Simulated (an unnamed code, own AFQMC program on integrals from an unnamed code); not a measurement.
# ScCl2 (doublet): quantum Monte Carlo beside coupled cluster as a fragment species, def2-TZVP, part 2 of 2

unnamed code, Gaussian basis, and an in-house AFQMC program on its integrals; all values are calculated; def2-TZVP, frozen cores. Earlier steps stand in the parts before.

## Step 6: r2SCAN (unrestricted)

The input, in.yaml:

```yaml
crystal:
  periodic: [false, false, false]
  atoms:
    - {symbol: Sc, position_ang: [0.032900, -0.667743, -0.032680]}
    - {symbol: Cl, position_ang: [2.149598, -0.922849, 0.773164]}
    - {symbol: Cl, position_ang: [-1.593699, -2.076208, -0.786484]}
basis:
  gaussian: {orbitals: def2-TZVP}
magnetization: {spin_polarized: true, initial_magnetization: 1}
hamiltonian: {xc: {name: r2SCAN}}
```

Launch:

```console
dft run in.yaml --threads 1 --pin off --events-out ev --progress --plain --max-ram 5120MiB --backend cpu
```

Log:

```text
Functional definition: r2SCAN
  name "r2SCAN"
  cite "Furness, Kaplan, Ning, Perdew & Sun, J. Phys. Chem. Lett. 11, 8208 (2020) doi:10.1021/acs.jpclett.0c02405"
  cite "Furness, Kaplan, Ning, Perdew & Sun, J. Phys. Chem. Lett. 11, 9248 (2020) doi:10.1021/acs.jpclett.0c03077"
  parent r2scan
  parameter k0 = 0.174
  parameter k1 = 0.065
  parameter a1 = 4.9479
  exchange = r2scan_x(k0 = k0, k1 = k1, a1 = a1)
  correlation = r2scan_c
960 factors; their error is unknown
mean field evaluation 1: about -45745.0893 eV, gradient 2.0e1 eV
mean field evaluation 2: about -45743.4642 eV, gradient 2.8e1 eV
mean field evaluation 4: about -45747.1422 eV, gradient 9.0e-1 eV
mean field evaluation 8: about -45747.1067 eV, gradient 9.8e-2 eV
mean field evaluation 16: about -45747.1067 eV, gradient 4.7e-4 eV
mean field evaluation 32: about -45746.8107 eV, gradient 4.0e-3 eV
mean field evaluation 64: about -45746.9559 eV, gradient 6.5e-1 eV
mean field evaluation 96: about -45746.8609 eV, gradient 3.9e0 eV
mean field -45747.10669108 eV, -1681.1751623944 hartree, gradient 9.7e-6 eV, S^2 0.752646; 11 other end points of the search recorded, 0 dependent functions left out
reference -45747.10671445 eV, -1681.1751632533 hartree; 28, 27 occupied and 91, 92 virtual orbitals, 960 factors
Total energy: -45747.10671445 eV, -1681.1751632533 hartree
```

Run time: 74 s. Hardware: 1 thread of AMD EPYC 7R13 (Zen 3), shared host; peak memory 3.1 GiB.

From the report: ⟨S²⟩ of the determinant 0.753 (pure doublet: 0.75).

## Step 7: PBE0 (unrestricted)

in.yaml: that of step 6 with these lines changed.

```diff
@@ -9,2 +9,3 @@
 magnetization: {spin_polarized: true, initial_magnetization: 1}
-hamiltonian: {xc: {name: r2SCAN}}
+hamiltonian: {xc: {name: PBE0}}
+output: {orbitals: {seedname: orbitals}}
```

Launched as before.

Log:

```text
Functional definition: PBE0
  name "PBE0"
  cite "Adamo & Barone, J. Chem. Phys. 110, 6158 (1999) doi:10.1063/1.478522"
  cite "Perdew, Burke & Ernzerhof, Phys. Rev. Lett. 77, 3865 (1996) doi:10.1103/PhysRevLett.77.3865"
  parent pbe
  parameter a = 0.25
  parameter kappa = 0.804
  parameter beta = 0.06672455060314922
  exchange = (1 - a)*pbe_x(kappa = kappa, mu = beta*pi^2/3) + a*exact_x
  correlation = pbe_c(beta = beta)
867 factors; integrals over basis functions are off by at most 1.1e-3 eV
mean field evaluation 1: about -45734.7630 eV, gradient 1.6e1 eV
mean field evaluation 2: about -45734.6407 eV, gradient 1.8e1 eV
mean field evaluation 4: about -45736.1000 eV, gradient 1.6e0 eV
mean field evaluation 8: about -45736.1565 eV, gradient 2.6e-1 eV
mean field evaluation 16: about -45736.1896 eV, gradient 1.2e-1 eV
mean field evaluation 32: about -45736.0657 eV, gradient 3.3e0 eV
mean field -45736.18973811 eV, -1680.7739717728 hartree, gradient 1.4e-6 eV, S^2 0.752076; 4 other end points of the search recorded, 0 dependent functions left out
reference -45736.18977696 eV, -1680.7739732003 hartree; 28, 27 occupied and 91, 92 virtual orbitals, 867 factors
Total energy: -45736.18977696 eV, -1680.7739732003 hartree
```

It took 13 s on 1 thread of AMD EPYC 7R13 (Zen 3), shared host; peak memory 3.1 GiB.

From the report: ⟨S²⟩ of the determinant 0.752 (pure doublet: 0.75).

## Step 8: B3LYP (unrestricted)

in.yaml: that of step 7 with these lines changed.

```diff
@@ -9,3 +9,2 @@
 magnetization: {spin_polarized: true, initial_magnetization: 1}
-hamiltonian: {xc: {name: PBE0}}
-output: {orbitals: {seedname: orbitals}}
+hamiltonian: {xc: {name: B3LYP}}
```

The command is unchanged.

Log:

```text
Functional definition: B3LYP
  name "B3LYP"
  cite "Stephens, Devlin, Chabalowski & Frisch, J. Phys. Chem. 98, 11623 (1994) doi:10.1021/j100096a001"
  cite "Becke, Phys. Rev. A 38, 3098 (1988) doi:10.1103/PhysRevA.38.3098"
  cite "Lee, Yang & Parr, Phys. Rev. B 37, 785 (1988) doi:10.1103/PhysRevB.37.785"
  cite "Vosko, Wilk & Nusair, Can. J. Phys. 58, 1200 (1980) doi:10.1139/p80-159"
  parameter a0 = 0.2
  parameter ax = 0.72
  parameter ac = 0.81
  exchange = (1 - a0 - ax)*slater_x + ax*b88_x + a0*exact_x
  correlation = (1 - ac)*vwn_rpa_c + ac*lyp_c
867 factors; integrals over basis functions are off by at most 1.1e-3 eV
mean field evaluation 1: about -45749.3068 eV, gradient 1.7e1 eV
mean field evaluation 2: about -45749.1896 eV, gradient 2.0e1 eV
mean field evaluation 4: about -45750.8321 eV, gradient 1.8e0 eV
mean field evaluation 8: about -45750.8799 eV, gradient 2.1e-1 eV
mean field evaluation 16: about -45750.8922 eV, gradient 2.9e-2 eV
mean field evaluation 32: about -45750.8924 eV, gradient 2.2e-5 eV
mean field -45750.89244441 eV, -1681.3142862632 hartree, gradient 6.2e-6 eV, S^2 0.751380; 4 other end points of the search recorded, 0 dependent functions left out
reference -45750.89268062 eV, -1681.3142949441 hartree; 28, 27 occupied and 91, 92 virtual orbitals, 867 factors
Total energy: -45750.89268062 eV, -1681.3142949441 hartree
```

Run time: 14 s. Hardware: 1 thread of AMD EPYC 7R13 (Zen 3), shared host; peak memory 3.1 GiB.

From the report: ⟨S²⟩ of the determinant 0.751 (pure doublet: 0.75).

## Step 9: wB97M-V (unrestricted)

in.yaml: that of step 8 with these lines changed.

```diff
@@ -9,2 +9,3 @@
 magnetization: {spin_polarized: true, initial_magnetization: 1}
-hamiltonian: {xc: {name: B3LYP}}
+hamiltonian: {xc: {name: wB97M-V}}
+output: {orbitals: {seedname: orbitals}}
```

Launched as before.

Log:

```text
Functional definition: wB97M-V
  name "wB97M-V"
  cite "Mardirossian & Head-Gordon, J. Chem. Phys. 144, 214110 (2016) doi:10.1063/1.4952647"
  cite "Becke, J. Chem. Phys. 107, 8554 (1997) doi:10.1063/1.475007"
  cite "Vydrov & Van Voorhis, J. Chem. Phys. 133, 244103 (2010) doi:10.1063/1.3521275"
  # Of w^i u^j: cxij and so on, Table III.
  parameter omega = 0.3/bohr
  parameter cx = 0.15
  parameter cx01 = 1.007
  parameter cx10 = 0.259
  parameter css00 = 0.443
  parameter css04 = -1.437
  parameter css10 = -4.535
  parameter css20 = -3.390
  parameter css43 = 4.278
  parameter cos00 = 1.000
  parameter cos10 = 1.358
  parameter cos20 = 2.924
  parameter cos21 = -8.812
  parameter cos60 = -1.390
  parameter cos61 = 9.142
  parameter b = 6.0
  parameter c = 0.01
  gx(w, u) = 1 - cx + cx01*u + cx10*w
  gss(w, u) = css00 + css04*u^4 + css10*w + css20*w^2 + css43*w^4*u^3
  gos(w, u) = cos00 + cos10*w + (cos20 + cos21*u)*w^2 + (cos60 + cos61*u)*w^6
  exchange = spin_sum(e_x_unif_sr(omega)*gx(b97_w, b97_u_x)) + cx*exact_x_sr(omega) + exact_x_lr(omega)
  correlation = spin_sum(e_c_pw_mod_same_spin*gss(b97_w, b97_u_same))
      + integral(e_c_pw_mod_opposite_spin*gos(b97_w_opposite, b97_u_opposite)) + vv10(b, c)
1043 factors; their error is unknown
178 factors; integrals over basis functions are off by at most 2.8e-5 eV
mean field evaluation 1: about -45744.5561 eV, gradient 1.7e1 eV
mean field evaluation 2: about -45744.7334 eV, gradient 2.3e1 eV
mean field evaluation 4: about -45746.9597 eV, gradient 1.6e0 eV
mean field evaluation 8: about -45747.0150 eV, gradient 1.7e-1 eV
mean field evaluation 16: about -45747.1445 eV, gradient 9.2e-4 eV
mean field evaluation 32: about -45747.0658 eV, gradient 1.7e-1 eV
mean field -45747.14450818 eV, -1681.1765521473 hartree, gradient 7.2e-6 eV, S^2 0.750822; 4 other end points of the search recorded, 0 dependent functions left out
reference -45747.14456282 eV, -1681.1765541552 hartree; 28, 27 occupied and 91, 92 virtual orbitals, 1043 factors
Total energy: -45747.14456282 eV, -1681.1765541552 hartree
```

Wall time 56 s (1 thread of AMD EPYC 7R13 (Zen 3), shared host); peak memory 3.1 GiB.

From the report: ⟨S²⟩ of the determinant 0.751 (pure doublet: 0.75).

## Step 10: B2PLYP (unrestricted)

in.yaml: that of step 9 with these lines changed.

```diff
@@ -9,3 +9,3 @@
 magnetization: {spin_polarized: true, initial_magnetization: 1}
-hamiltonian: {xc: {name: wB97M-V}}
-output: {orbitals: {seedname: orbitals}}
+hamiltonian: {xc: {name: B2PLYP}}
+correlation: {electrons: outside_noble_gas}
```

Same command.

Log:

```text
Functional definition: B2PLYP
  name "B2PLYP"
  cite "Grimme, J. Chem. Phys. 124, 034108 (2006) doi:10.1063/1.2148954"
  cite "Becke, Phys. Rev. A 38, 3098 (1988) doi:10.1103/PhysRevA.38.3098"
  cite "Lee, Yang & Parr, Phys. Rev. B 37, 785 (1988) doi:10.1103/PhysRevB.37.785"
  parameter a = 0.53
  parameter c = 0.27
  exchange = (1 - a)*b88_x + a*exact_x
  correlation = (1 - c)*lyp_c + c*(mp2_os + mp2_ss)
867 factors; integrals over basis functions are off by at most 1.1e-3 eV
mean field evaluation 1: about -45730.3441 eV, gradient 1.6e1 eV
mean field evaluation 2: about -45730.4272 eV, gradient 1.6e1 eV
mean field evaluation 4: about -45732.2813 eV, gradient 2.4e0 eV
mean field evaluation 8: about -45732.3623 eV, gradient 5.3e-1 eV
mean field evaluation 16: about -45732.3880 eV, gradient 1.4e-1 eV
mean field evaluation 32: about -45732.3533 eV, gradient 1.6e-1 eV
mean field evaluation 64: about -45732.3232 eV, gradient 1.3e0 eV
mean field -45732.39879753 eV, -1680.6346572760 hartree, gradient 2.5e-6 eV, S^2 0.752208; 6 other end points of the search recorded, 0 dependent functions left out
19 core orbitals not correlated: weight in the atoms' cores, before any rotation towards them, 0.995 or more for the frozen orbitals, at most 0.004 for the correlated occupied ones
reference -45732.39894575 eV, -1680.6346627231 hartree; 9, 8 occupied and 91, 92 virtual orbitals, 867 factors
second order -14.05600086 eV of doubles, -0.00000000 eV of singles
Total energy: -45736.19406598 eV, -1680.7741308192 hartree
```

Wall time 23 s (1 thread of AMD EPYC 7R13 (Zen 3), shared host); peak memory 3.1 GiB.

From the report: ⟨S²⟩ of the determinant 0.752 (pure doublet: 0.75).

## Step 11: Phaseless AFQMC, CISD trial on UHF

It reads the integrals that the CCSD(T) run on this determinant wrote.

Launch:

```console
afqmc ham --method phaseless --trial cisd --walkers 1500 --populations 20 --least-time 60 --time-step 0.005 --steps-per-block 50 --equilibration-blocks 40 --max-blocks 4000 --target-error 0.00024 --factor-cut 1e-05 --start spin_pure --seed 1656 --release-times 0.24,0.6,1.2,1.8,2.6 --release-step 0.04 --release-every 4 --taylor-order 6
```

Log:

```text
orbitals 100  electrons 9 8  factors 757 of 867
reference energy -1678.95470971 Eh
CCSD correlation -0.44773241 Eh in 18 cycles, weight of the determinant in the CISD state 0.6754
energy of the start -1679.402448 Eh
 block  time / (1/Eh)  mean weight  energy / Eh
     1     0.250  0.9993  -1679.391927
     2     0.500  0.9995  -1679.398738
     3     0.750  0.9996  -1679.404524
     4     1.000  0.9999  -1679.410961
     5     1.250  0.9995  -1679.414382
     6     1.500  0.9995  -1679.419134
     7     1.750  0.9997  -1679.421760
     8     2.000  1.0007  -1679.419459
     9     2.250  1.0000  -1679.420116
    10     2.500  0.9995  -1679.421665
    13     3.250  0.9997  -1679.420352
    19     4.750  0.9996  -1679.423405
    25     6.250  1.0001  -1679.424791
    31     7.750  1.0002  -1679.423031
    37     9.250  0.9993  -1679.423076
    43    10.750  1.0001  -1679.422237
    49    12.250  1.0004  -1679.423934
    55    13.750  1.0004  -1679.421943
    61    15.250  1.0003  -1679.425824
    67    16.750  0.9994  -1679.423047
    73    18.250  0.9994  -1679.423762
    79    19.750  0.9998  -1679.423111
    85    21.250  0.9997  -1679.422561
    91    22.750  1.0003  -1679.421954
    97    24.250  1.0002  -1679.421777
   103    25.750  0.9995  -1679.424806
   109    27.250  1.0005  -1679.428632
   115    28.750  1.0002  -1679.423758
   121    30.250  1.0006  -1679.418553
   127    31.750  0.9998  -1679.422294
   133    33.250  1.0009  -1679.421359
   139    34.750  1.0005  -1679.431951
   145    36.250  1.0011  -1679.429027
   151    37.750  1.0007  -1679.425091
   157    39.250  1.0001  -1679.421706
   163    40.750  1.0008  -1679.432000
   169    42.250  1.0009  -1679.426126
   175    43.750  0.9997  -1679.422855
   181    45.250  1.0002  -1679.423468
   187    46.750  0.9999  -1679.423440
   193    48.250  0.9992  -1679.419863
   199    49.750  1.0006  -1679.423349
   205    51.250  0.9999  -1679.422728
   211    52.750  0.9994  -1679.423223
   217    54.250  1.0000  -1679.430086
   223    55.750  1.0001  -1679.427999
   229    57.250  0.9995  -1679.422788
   235    58.750  1.0001  -1679.421467
   241    60.250  0.9999  -1679.424478
   247    61.750  0.9996  -1679.423255
   253    63.250  1.0002  -1679.420515
error from the spread of 20 populations
released: time / (1/Eh)  energy / Eh  error  mean overlap
  0.24  -1679.424837  0.000422  0.9944
  0.60  -1679.423809  0.000958  0.9922
  1.20  -1679.425059  0.000697  0.9898
  1.80  -1679.422521  0.000937  0.9968
  2.60  -1679.429825  0.002028  0.9552
energy -1679.424546 +/- 0.000319 Eh
```

Hardware: 1 × NVIDIA H100 80GB HBM3 with 2 threads of AMD EPYC 7R13 (Zen 3), shared host.

Energy -45699.4700 ± 0.0087 eV. Caveats: constraint bias not in the error.

## Step 12: All levels side by side

On the UHF determinant, counted from CCSD(T) (a yardstick, not exact):

```tsv
level	energy (eV)	from CCSD(T) (kcal/mol)	statistical error (kcal/mol)
HF	-45686.6851	+293.22	
MP2	-45697.8398	+35.99	
CCSD	-45698.8685	+12.27	
CCSD(T)	-45699.4004	0.00	
Phaseless AFQMC, CISD trial, step 0.005, 1500 walkers	-45699.4700	-1.60	0.20
```

The functionals' totals stand on their own zeros and serve differences with other points: PBE -45733.318 eV; r2SCAN -45747.107 eV; PBE0 -45736.190 eV; B3LYP -45750.893 eV; wB97M-V -45747.145 eV; B2PLYP -45736.194 eV.

## Step 13: Outcome

This closing draws on all 2 parts.

| quantity | value |
| --- | --- |
| Phaseless AFQMC, CISD trial on UHF from CCSD(T) | -1.60 ± 0.20 kcal/mol |

On UHF the phaseless walk with the CISD trial lies -1.60 kcal/mol from CCSD(T), 8 times its error bar. Error bars are statistical and leave out the constraint, the time step and what remains of the start.
